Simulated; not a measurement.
# AlGaH (doublet): trial inputs and their diagnosis at scale of all distances = 1.516

3 inputs are run for AlGaH (doublet) as typed; the log has to tell whether the result can be used and what must change.

Computed with an electronic-structure code, Gaussian basis. Level: the settings change from run to run.

21 further runs of the same task are left out: 2 for a known fault of the program, 12 that didn't finish, 7 set aside as unsound or not needed.

## (1) The system

The geometry derives from a PBE0/def2-TZVP stationary point (not a proven minimum). All distances are scaled together. No spin-orbit coupling is included. 

3 atoms, charge 0, spin multiplicity 2.

Atoms are counted from 1 here; the program's logs count them from 0.

No contacts short enough for the rule that draws bonds.

## (2) Input 1

in.yaml

```yaml
crystal:
  periodic: [false, false, false]
  atoms:
    - {symbol: Al, position_ang: [0.000000, 0.000000, 0.529943]}
    - {symbol: Ga, position_ang: [0.000000, 0.000000, -3.518535]}
    - {symbol: H, position_ang: [0.000000, 0.000000, 2.988592]}
basis:
  gaussian: {orbitals: 6-31G}
magnetization: {spin_polarized: false, initial_magnetization: 1}
correlation: {method: mp2, frozen_orbitals: {Al: 9}}
```

Launch:

```console
$ dft run in.yaml --threads 1 --pin off --events-out ev --progress --plain --max-ram 2393MiB
```

Standard output:

```text
Functional definition: HF
  name "HF"
  cite "Fock, Z. Phys. 61, 126 (1930) doi:10.1007/BF01340294"
  parent pbe
  exchange = exact_x
  correlation = 0
Error: "frozen_orbitals" has no count for Ga
```

Wall time 0.06 s (1 thread of Arm Neoverse V1, shared host).

Diagnosis: The run was refused. The frozen-orbital counts are incomplete or too large. To mend it, leave frozen_orbitals out, or give each element a count that its core has.

## (3) Input 2

in.yaml

```yaml
crystal:
  periodic: [false, false, false]
  atoms:
    - {symbol: Al, position_ang: [0.000000, 0.000000, 0.529943]}
    - {symbol: Ga, position_ang: [0.000000, 0.000000, -3.518535]}
    - {symbol: H, position_ang: [0.000000, 0.000000, 2.988592]}
basis:
  gaussian: {orbitals: def2-SVP}
correlation: {active_space: {window: {electrons: 3, orbitals: 3}}}
magnetization: {spin_polarized: true, initial_magnetization: 1}
```

The command is unchanged.

Standard output:

```text
Error: invalid value for `correlation.active_space`: it starts from restricted Hartree–Fock orbitals; set hamiltonian.xc: hf without magnetization.spin_polarized
```

Run time: 0.03 s. Hardware: 1 thread of Arm Neoverse V1, shared host.

**Diagnosis.** The run was refused. An active space is asked on unrestricted orbitals. To mend it, drop spin_polarized: true.

## (4) Input 3

in.yaml

```yaml
crystal:
  periodic: [false, false, false]
  atoms:
    - {symbol: Al, position_ang: [0.000000, 0.000000, 0.529943]}
    - {symbol: Ga, position_ang: [0.000000, 0.000000, -3.518535]}
    - {symbol: H, position_ang: [0.000000, 0.000000, 2.988592]}
basis:
  gaussian: {orbitals: 6-31G}
magnetization: {spin_polarized: false, initial_magnetization: 2}
correlation: {method: ccsd, electrons: outside_noble_gas}
accuracy: high
```

Launched as before.

Standard output:

```text
Error: a molecule whose nuclei and cores have a total charge of 45 cannot have a net charge of 0 together with 2 unpaired electrons
```

It took 0.03 s on 1 thread of Arm Neoverse V1, shared host.

Diagnosis: The run was refused. The number of unpaired electrons doesn't fit the electron count. To mend it, make charge and initial_magnetization agree.

## (5) Summary

| input | level | ended | cause | time |
| --- | --- | --- | --- | --- |
| 1 | MP2 on ROHF/6-31G | refused | the frozen-orbital counts are incomplete or too large | 0.06 s |
| 2 | CASSCF(3,3)/def2-SVP | refused | an active space is asked on unrestricted orbitals | 0.03 s |
| 3 | CCSD on ROHF/6-31G | refused | the number of unpaired electrons doesn't fit the electron count | 0.03 s |

3 refused.
